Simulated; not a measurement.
# SiGeN (quartet): inputs that go wrong

3 inputs are run for SiGeN (quartet) as typed; the log has to tell whether the result can be used and what must change.

Method: the settings change from run to run; program: unnamed code, Gaussian basis.

26 further runs of the same task are left out: 12 that didn't finish, 14 set aside as unsound or not needed.

## 1. The geometry

The geometry is a PBE0/def2-TZVP stationary point (not a proven minimum) of the parent state, kept for this charge and spin. No spin-orbit coupling is included. The filled d shell of Ge may be among the frozen orbitals whatever the setting's name suggests; the logs give the count.

3 atoms, charge 0, spin multiplicity 4.

Atoms are counted from 1 here; the program's logs count them from 0.

Bond lengths: Ge1–Si2 2.353 Å, Si2–N3 1.602 Å. Angles: Ge1–Si2–N3 180.0°.

## 2. Attempt 1

Input file in.yaml:

```yaml
crystal:
  periodic: [false, false, false]
  atoms:
    - {symbol: Ge, position_ang: [0.000000, 0.000000, 1.112590]}
    - {symbol: Si, position_ang: [0.000000, 0.000000, -0.132459]}
    - {symbol: N, position_ang: [0.000000, 0.000000, -0.980131]}
basis:
  gaussian: {orbitals: cc-pVDZ}
magnetization: {spin_polarized: true, initial_magnetization: 3}
hamiltonian: {xc: {name: B3LYP}}
correlation: {method: ccsd_t, electrons: valence}
accuracy: high
scf: {lower_state_search: off}
```

Run with:

```
$ dft run in.yaml --threads 1 --pin off --events-out ev --progress --plain --max-ram 2393MiB
```

The program printed, cut to the lines that bear on the results:

```text
Functional definition: B3LYP
  name "B3LYP"
  cite "Stephens, Devlin, Chabalowski & Frisch, J. Phys. Chem. 98, 11623 (1994) doi:10.1021/j100096a001"
  cite "Becke, Phys. Rev. A 38, 3098 (1988) doi:10.1103/PhysRevA.38.3098"
  cite "Lee, Yang & Parr, Phys. Rev. B 37, 785 (1988) doi:10.1103/PhysRevB.37.785"
  cite "Vosko, Wilk & Nusair, Can. J. Phys. 58, 1200 (1980) doi:10.1139/p80-159"
[...]
1137 factors; integrals over basis functions are off by at most 4.4e-9 eV
[...]
mean field -65788.80346438 eV, -2417.6939340633 hartree, gradient 1.8e-8 eV, S^2 3.754406; 0 other end points of the search recorded, 0 dependent functions left out
15 core orbitals not correlated: weight in the atoms' cores, before any rotation towards them, 0.996 or more for the frozen orbitals, at most 0.002 for the correlated occupied ones
reference -65718.87633947 eV, -2415.1241596213 hartree; 13, 10 occupied and 31, 34 virtual orbitals, 1137 factors
second order -6.79878818 eV of doubles, -0.36724167 eV of singles
cycle   1  -7.33874423 eV  change   -1.8e-1 eV  update   7.1e-2
[...]
cycle  21  -7.57612441 eV  change   2.1e-10 eV  update   2.2e-9
perturbative correction -0.23338181 eV, -0.0085766234 hartree
Total energy: -65726.68584570 eV, -2415.4111536815 hartree
Checks for a lower state left out: stability, starts, cluster_reference, orbital_swaps, neighbouring_geometries, increment
```

It took 8 s on 1 thread of Arm Neoverse V2, shared host.

**Diagnosis.** The run converged, which proves nothing about the input. The coordinates are scaled by the bohr-ångström factor. The shortest distance is 0.85 Å, against 1.60 Å in the geometry of step 1. Its energy belongs to another geometry. Fix: restore the coordinates in ångström.

## 3. Attempt 2

Input file in.yaml:

```yaml
crystal:
  periodic: [false, false, false]
  atoms:
    - {symbol: Ge, position_ang: [0.000000, 0.000000, 2.102400]}
    - {symbol: Si, position_ang: [0.000000, 0.000000, -0.250300]}
    - {symbol: N, position_ang: [0.000000, 0.000000, -1.852100]}
basis:
  gaussian: {orbitals: def2-SVP}
magnetization: {spin_polarized: false, initial_magnetization: 3}
correlation: {active_space: {window: {electrons: 5, orbitals: 5}, states: [{multiplicity: 4, weights: [1, 1]}], root: 5}}
accuracy: high
scf: {lower_state_search: off}
```

Launched as before.

The program printed:

```text
Error: the active space averages no state 5, counted from zero
```

Wall time 0.03 s (1 thread of Arm Neoverse V2, shared host).

What is wrong: The run was refused. The root asked for lies beyond the states averaged. Cure: average more states or name a lower root.

## 4. Attempt 3

Input file in.yaml:

```yaml
crystal:
  periodic: [false, false, false]
  atoms:
    - {symbol: Ge, position_ang: [0.050000, 0.000000, -0.250300]}
    - {symbol: Si, position_ang: [0.000000, 0.000000, -0.250300]}
    - {symbol: N, position_ang: [0.000000, 0.000000, -1.852100]}
basis:
  gaussian: {orbitals: cc-pVDZ, point_charges: [{charge: -0.50, position_ang: [4.609, -0.375, -0.260]}]}
magnetization: {spin_polarized: true, initial_magnetization: 3}
hamiltonian: {xc: {name: PBE}}
correlation: {method: bccd, electrons: outside_noble_gas}
accuracy: high
output: {forces: true}
```

Launched as before.

The program printed:

```text
Functional definition: PBE
  name "PBE"
  cite "Perdew, Burke & Ernzerhof, Phys. Rev. Lett. 77, 3865 (1996) doi:10.1103/PhysRevLett.77.3865"
  parent pbe
  parameter kappa = 0.804
  parameter beta = 0.06672455060314922
  exchange = pbe_x(kappa = kappa, mu = beta*pi^2/3)
  correlation = pbe_c(beta = beta)
1011 factors; integrals over basis functions are off by at most 3.9e-9 eV
mean field evaluation 1: about 22559.9549 eV, gradient 2.9e2 eV
mean field evaluation 2: about 22557.8447 eV, gradient 2.9e2 eV
mean field evaluation 4: about 22585.2939 eV, gradient 1.6e2 eV
mean field evaluation 8: about 22445.3699 eV, gradient 4.4e0 eV
mean field evaluation 16: about 22445.2813 eV, gradient 1.8e-3 eV
mean field evaluation 32: about 22445.2866 eV, gradient 5.6e-1 eV
Error: SIGTERM received: run cancelled behind 53 evaluations of the mean field
```

It took 79 s on 1 thread of Arm Neoverse V2, shared host.

Diagnosis: The run was cut at its time limit. One atom lies on top of another. The shortest distance is 0.05 Å, against 1.60 Å in the geometry of step 1. Cure: restore its position.

## 5. Summary

```tsv
attempt	level	ended	cause	time
1	CCSD(T)/cc-pVDZ	converged	the coordinates are scaled by the bohr-ångström factor	8 s
2	CASSCF(5,5)/def2-SVP	refused	the root asked for lies beyond the states averaged	0.03 s
3	BCCD/cc-pVDZ	cut at its time limit	one atom lies on top of another	79 s
```

1 converged, 1 refused, 1 cut at its time limit. The input that converges on a wrong geometry or spin is the dangerous one: no error points at it, so geometry and ⟨S²⟩ have to be checked.
